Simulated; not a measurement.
# GeS₂ (singlet): geometry optimisation

Where does this start of GeS₂ (singlet) end when it is relaxed?

The runs use an electronic-structure code, Gaussian basis; RKS PBE0/def2-TZVP.

## Step 1: Where the work starts

3 atoms, charge 0, spin multiplicity 1.

Atoms are counted from 1 here; the program's logs count them from 0.

Bond lengths: Ge1–S2 2.050 Å, Ge1–S3 2.050 Å. Angles: S2–Ge1–S3 180.0°.

The start was built by rule and, where that kept it together, relaxed with GFN2-xTB. Sticks and bond lists go by distance. No spin-orbit coupling is included. 

## Step 2: The run

Input file in.yaml:

```yaml
crystal:
  periodic: [false, false, false]
  atoms:
    - {symbol: Ge, position_ang: [0.000000, 0.000000, 0.000000]}
    - {symbol: S, position_ang: [0.000000, 0.000000, -2.050278]}
    - {symbol: S, position_ang: [0.000000, 0.000000, 2.050278]}
basis:
  gaussian: {orbitals: def2-TZVP}
hamiltonian: {xc: pbe0}
relax: {f_tol: 0.004, max_steps: 80}
```

Run with:

```sh
$ dft run in.yaml --threads 1 --pin off --events-out ev --progress --plain --max-ram 2176MiB
```

What it wrote:

```text
Functional definition: PBE0
  name "PBE0"
  cite "Adamo & Barone, J. Chem. Phys. 110, 6158 (1999) doi:10.1063/1.478522"
  cite "Perdew, Burke & Ernzerhof, Phys. Rev. Lett. 77, 3865 (1996) doi:10.1103/PhysRevLett.77.3865"
  parent pbe
  parameter a = 0.25
  parameter kappa = 0.804
  parameter beta = 0.06672455060314922
  exchange = (1 - a)*pbe_x(kappa = kappa, mu = beta*pi^2/3) + a*exact_x
  correlation = pbe_c(beta = beta)
943 factors; their error is unknown
mean field evaluation 1: about -78173.5660 eV, gradient 3.1e1 eV
mean field evaluation 2: about -78168.1983 eV, gradient 5.8e1 eV
mean field evaluation 4: about -78175.6768 eV, gradient 1.1e0 eV
mean field evaluation 8: about -78175.9922 eV, gradient 1.7e-1 eV
mean field evaluation 16: about -78175.9922 eV, gradient 2.0e-5 eV
mean field -78175.99224799 eV, -2872.9147255230 hartree, gradient 2.0e-5 eV, S^2 0.000000; 0 other end points of the search recorded, 0 dependent functions left out
the calculation of the forces begins
reference -78175.99226836 eV, -2872.9147262716 hartree; 32, 32 occupied and 90, 90 virtual orbitals, 943 factors
relax step   1: F+E_penalty+E_count = -78175.99224799 eV  Δ(F+E_penalty+E_count) = +0.000e0 eV  max|allowed force component| = 1.390e0 eV/Å  Δτ_max = 0.0000 Å  (27 SCF iters, accepted)
these checks for a lower state are left out or cut short: starts, cluster_reference, orbital_swaps, neighbouring_geometries, increment
943 factors; their error is unknown
mean field -78176.05873142 eV, -2872.9171687439 hartree, gradient 1.3e-5 eV, S^2 0.000000; 0 other end points of the search recorded, 0 dependent functions left out
the calculation of the forces begins
reference -78176.05875179 eV, -2872.9171694923 hartree; 32, 32 occupied and 90, 90 virtual orbitals, 943 factors
relax step   2: F+E_penalty+E_count = -78176.05873142 eV  Δ(F+E_penalty+E_count) = -6.648e-2 eV  max|allowed force component| = 6.362e-1 eV/Å  Δτ_max = 0.0757 Å  (29 SCF iters, accepted)
these checks for a lower state are left out or cut short: starts, cluster_reference, orbital_swaps, neighbouring_geometries, increment
943 factors; their error is unknown
mean field -78176.07178790 eV, -2872.9176485607 hartree, gradient 4.9e-5 eV, S^2 0.000000; 0 other end points of the search recorded, 0 dependent functions left out
the calculation of the forces begins
reference -78176.07180827 eV, -2872.9176493092 hartree; 32, 32 occupied and 90, 90 virtual orbitals, 943 factors
relax step   3: F+E_penalty+E_count = -78176.07178790 eV  Δ(F+E_penalty+E_count) = -1.306e-2 eV  max|allowed force component| = 1.862e-2 eV/Å  Δτ_max = 0.0215 Å  (28 SCF iters, accepted)
these checks for a lower state are left out or cut short: starts, cluster_reference, orbital_swaps, neighbouring_geometries, increment
943 factors; their error is unknown
mean field evaluation 32: about -78176.0718 eV, gradient 1.1e-1 eV
mean field -78176.07179394 eV, -2872.9176487826 hartree, gradient 2.8e-5 eV, S^2 0.000000; 0 other end points of the search recorded, 0 dependent functions left out
the calculation of the forces begins
reference -78176.07181431 eV, -2872.9176495311 hartree; 32, 32 occupied and 90, 90 virtual orbitals, 943 factors
relax step   4: F+E_penalty+E_count = -78176.07179394 eV  Δ(F+E_penalty+E_count) = -6.039e-6 eV  max|allowed force component| = 1.315e-2 eV/Å  Δτ_max = 0.0011 Å  (22 SCF iters, accepted)
these checks for a lower state are left out or cut short: starts, cluster_reference, orbital_swaps, neighbouring_geometries, increment
943 factors; their error is unknown
mean field -78176.07179990 eV, -2872.9176490018 hartree, gradient 1.5e-5 eV, S^2 0.000000; 0 other end points of the search recorded, 0 dependent functions left out
the calculation of the forces begins
reference -78176.07182027 eV, -2872.9176497503 hartree; 32, 32 occupied and 90, 90 virtual orbitals, 943 factors
relax step   5: F+E_penalty+E_count = -78176.07179990 eV  Δ(F+E_penalty+E_count) = -5.964e-6 eV  max|allowed force component| = 4.337e-6 eV/Å  Δτ_max = 0.0005 Å  (21 SCF iters, accepted)
943 factors; their error is unknown
mean field -78176.07179990 eV, -2872.9176490018 hartree, gradient 1.5e-5 eV, S^2 0.000000; 1 other end points of the search recorded, 0 dependent functions left out
the calculation of the forces begins
reference -78176.07182027 eV, -2872.9176497503 hartree; 32, 32 occupied and 90, 90 virtual orbitals, 943 factors
Total energy: -78176.07182027 eV, -2872.9176497503 hartree
Atom 0 at     0.000000    -0.000000     0.000000 Å, force     0.000000    -0.000000     0.000000 eV/Å
Atom 1 at    -0.000000     0.000000    -1.995510 Å, force    -0.000000     0.000000    -0.000004 eV/Å
Atom 2 at    -0.000000     0.000000     1.995510 Å, force    -0.000000     0.000000     0.000004 eV/Å
Dipole moment:    -0.000000     0.000000     0.000000 e Å
```

It took 19 s on 1 thread of Arm Neoverse V2, shared host; peak memory 0.25 GiB.

Relaxation path:

| step | energy from step 1 (eV) | largest force component (eV/Å) |
| --- | --- | --- |
| 1 | 0.0000 | 1.3898 |
| 2 | -0.0665 | 0.6362 |
| 3 | -0.0795 | 0.0186 |
| 4 | -0.0795 | 0.0132 |
| 5 | -0.0796 | 0.0000 |

Close pairs (by a distance rule), those that changed most:

| bond | before (Å) | after (Å) | change (Å) |
| --- | --- | --- | --- |
| Ge1–S3 | 2.050 | 1.996 | -0.055 |
| Ge1–S2 | 2.050 | 1.996 | -0.055 |

Mulliken charges at the end point, from the report:

| atom | value (e) |
| --- | --- |
| Ge1 | 0.56 |
| S2 | -0.28 |
| S3 | -0.28 |

At the end: Bond lengths: Ge1–S2 1.996 Å, Ge1–S3 1.996 Å. Angles: S2–Ge1–S3 180.0°.

## Step 3: Results

| quantity | value |
| --- | --- |
| steps | 5 |
| energy gained | 0.080 eV |
| shift from the start (rms) | 0.045 Å |
| total energy | -78176.0718 eV |
| dipole moment | 0.00 D |

What this shows: The bonds of the start are those of the end. Ge1–S3 went from 2.050 to 1.996 Å. No vibrations were run, so this is a stationary point, not a proven minimum, and this spin need not be the ground state's.
